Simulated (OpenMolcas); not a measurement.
# BaF (SMILES [F][Ba]) at UHF/def2-TZVP (core potential)

Aim: the vertical ionisation energy of BaF at UHF/def2-TZVP (core potential), from 2 runs. 

Program for the calculation: OpenMolcas 26.06.

**Experimental background.**

BaF is close to an ion pair, Ba⁺F⁻, with one unpaired electron in a largely non-bonding orbital on barium, so exciting that electron from X ²Σ⁺ to A ²Π changes the bond only a little. The gas-phase values below come from laser absorption by ablated molecules cooled to about 4 K in helium.

For ¹³⁸Ba¹⁹F the harmonic frequency ωₑ falls from 469.4052 ± 0.0034 cm⁻¹ in X to 437.9536 ± 0.0018 cm⁻¹ in A [1]. For ¹³⁶Ba¹⁹F the two are 469.8289 ± 0.0026 and 438.3443 ± 0.0021 cm⁻¹ [1], higher by about 0.4 cm⁻¹, as the lighter mass requires. These constants compare directly with computed harmonic frequencies; the fundamentals lie a few cm⁻¹ lower. The rotational constant Bₑ of the A state is 0.21227 ± 0.00009 cm⁻¹ for ¹³⁸Ba¹⁹F and 0.21274 ± 0.00012 cm⁻¹ for ¹³⁶Ba¹⁹F [1].

The A state of ¹³⁸Ba¹⁹F has a minimum-to-minimum energy Tₑ of 11962.0524 ± 0.0023 cm⁻¹ and a spin-orbit constant of 632.5369 ± 0.0025 cm⁻¹ [1]. Tₑ refers to the centre of the spin-orbit pair. The line from X (v=0, N=1) to A ²Π₁/₂ (v=0, J=1/2, +) is at 11630.0843 ± 0.002 cm⁻¹ [2]; a wavelength of 859.839 nm, quoted from earlier work, belongs to the same transition [5]. The line lies below Tₑ by about 320 cm⁻¹ through spin-orbit coupling and about 16 cm⁻¹ through the change in zero-point energy.

The fluorine nucleus splits the A ²Π₁/₂ (v=0, J=1/2, +) level by 17.7 ± 2.1 MHz [3] or 17.0 ± 1.9 MHz [1], both from saturated absorption. A fit to several such splittings gives A∥ = 60.4 ± 5.4 MHz and A⊥ = −1.4 ± 1.0 MHz [3]. In the formula used there A∥ is divided by 2J+1, so computed constants must follow the same convention. In the ground state (v=0, N=0), two absorption peaks 77 ± 5 MHz apart were found consistent with the F=0 to F=1 interval [2], but the usual value is about 66 MHz, and the peaks are broadened by collisions.

In solid neon at 5 K, fluorescence excitation puts the v=0 to v=0 band centres at 11633.03 ± 0.05 cm⁻¹ for A ²Π₁/₂ and 12257.97 ± 0.03 cm⁻¹ for A ²Π₃/₂ [4]. The first is about 3 cm⁻¹ above its gas-phase position and the second about 4 cm⁻¹ below [4], so neon narrows the spin-orbit interval. The A′ ²Δ₅/₂ bands, at 11074.4 ± 0.4 (v=0) and 11510.6 ± 0.8 cm⁻¹ (v=1), are lowered by 55 to 58 cm⁻¹ [4]. A broad band at 10856 ± 8 cm⁻¹ is assigned to A′ ²Δ₃/₂ (v=1), with a shift of about −300 cm⁻¹ [4]; so large a shift beside the others makes the assignment doubtful.

Sources

[1] "Absorption spectroscopy for laser cooling and high-fidelity detection of barium monofluoride molecules" (2023, arXiv:2307.08312)
[2] "Cold collision and high-resolution spectroscopy of buffer gas cooled BaF Molecule" (2016, arXiv:1612.07449)
[3] "Saturated absorption spectroscopy of buffer-gas-cooled Barium monofluoride molecules" (2022, arXiv:2202.02463)
[4] "BaF molecules in neon ice: trapping, spectroscopy and optical control of electron spins" (2022, arXiv:2207.07279)
[5] "Matrix isolated barium monofluoride: Assembling a sample of BaF molecules for a measurement of the electron electric dipole moment" (2024, arXiv:2410.04591)

This is context; the session makes no direct comparison.

## 1. Starting point

BaF: 2 atoms, total charge 0, spin state doublet. As SMILES, `[F][Ba]`. The shape comes from GFN2-xTB, which is rough for such elements, and wasn't checked as a minimum.

Bond lengths: F1–Ba2 1.980 Å.

## 2. The energy at UHF/def2-TZVP (core potential)

Input file job.input:

```
&gateway
baslib
$CurrDir
coord
2
angstrom
F        0.000000       0.000000       0.000000
Ba       0.000000       0.000000       1.980320
basis
def2-TZVP
group
NoSym
&seward
&scf
uhf
spin
2
prorbitals
0
```

The basis set def2-TZVP is read from a file made from the Basis Set Exchange's data (not shown).

Started as:

```
$ export MOLCAS_MEM=1860
$ pymolcas job.input > job.log
```

The program printed, shortened:

```text
--- Start Module: gateway ---
[...]
--- Stop Module: gateway /rc=_RC_ALL_IS_WELL_ ---
--- Start Module: seward ---
[...]
      Basis functions           71
--- Stop Module: seward /rc=_RC_ALL_IS_WELL_ ---
[...]
--- Start Module: scf ---
[...]
       Convergence after  12 Iterations
[...]
::    Total SCF energy                               -124.6528424860
[...]
      Total spin, S                                     0.5002305349
[...]
      Total electronic charge=   19.000000
      Total            charge=   -0.000000
[...]
      Dipole Moment (debye):
      Origin of the operator (angstrom)=    0.0000    0.0000    1.7405
                   X=  3.5833E-15               Y=  3.0577E-15               Z=  1.1865E+00           Total=  1.1865E+00
      Quadrupole Moment (debye*angstrom):
[...]
--- Stop Module: scf /rc=_RC_ALL_IS_WELL_ ---
[...]
```

Run time: 3 s. Hardware: 1 thread of Arm Neoverse V1, shared host; peak memory 0.42 GiB.

## 3. The singlet cation at the same level

Input file job.input:

```
&GATEWAY
BASLIB
$CurrDir
COORD
2
angstrom
F        0.000000       0.000000       0.000000
Ba       0.000000       0.000000       1.980320
BASIS
def2-TZVP
GROUP
NoSym
&SEWARD
&SCF
CHARGE
1
PRORBITALS
0
```

The basis set def2-TZVP is read from a file made from the Basis Set Exchange's data (not shown).

Started as:

```
$ export MOLCAS_MEM=1860
$ pymolcas job.input > job.log
```

The program printed, shortened:

```text
--- Start Module: gateway ---
[...]
--- Stop Module: gateway /rc=_RC_ALL_IS_WELL_ ---
--- Start Module: seward ---
[...]
      Basis functions           71
--- Stop Module: seward /rc=_RC_ALL_IS_WELL_ ---
[...]
--- Start Module: scf ---
[...]
       Convergence after  14 Iterations
[...]
::    Total SCF energy                               -124.4990181155
[...]
      Total spin, S                                     0.0000000000
[...]
      Total electronic charge=   18.000000
      Total            charge=    1.000000
[...]
      Dipole Moment (debye):
      Origin of the operator (angstrom)=    0.0000    0.0000    1.7405
                   X= -2.1645E-15               Y= -1.1831E-15               Z=  6.2519E+00           Total=  6.2519E+00
      Center of Charge (angstrom)
[...]
--- Stop Module: scf /rc=_RC_ALL_IS_WELL_ ---
[...]
```

Wall time 2.8 s (1 thread of Arm Neoverse V1, shared host); peak memory 0.42 GiB.

## 4. Results

At UHF/def2-TZVP (core potential):

| quantity | value |
| --- | --- |
| doublet BaF: total energy | -124.65284 Eh |
| doublet BaF: dipole moment | 1.19 D |
| doublet BaF: HOMO energy (highest over α and β) | -4.24 eV |
| doublet BaF: LUMO energy (lowest over α and β) | 0.24 eV |
| doublet BaF: ⟨S²⟩ | 0.750 |
| singlet cation: total energy | -124.49902 Eh |
| singlet cation: HOMO energy | -19.00 eV |
| singlet cation: LUMO energy | -4.13 eV |
| singlet cation: HOMO–LUMO gap | 14.87 eV |
| vertical ionisation energy (to the singlet cation) | 4.186 eV |

What this shows: The vertical ionisation energy comes to 4.19 eV (97 kcal/mol). 
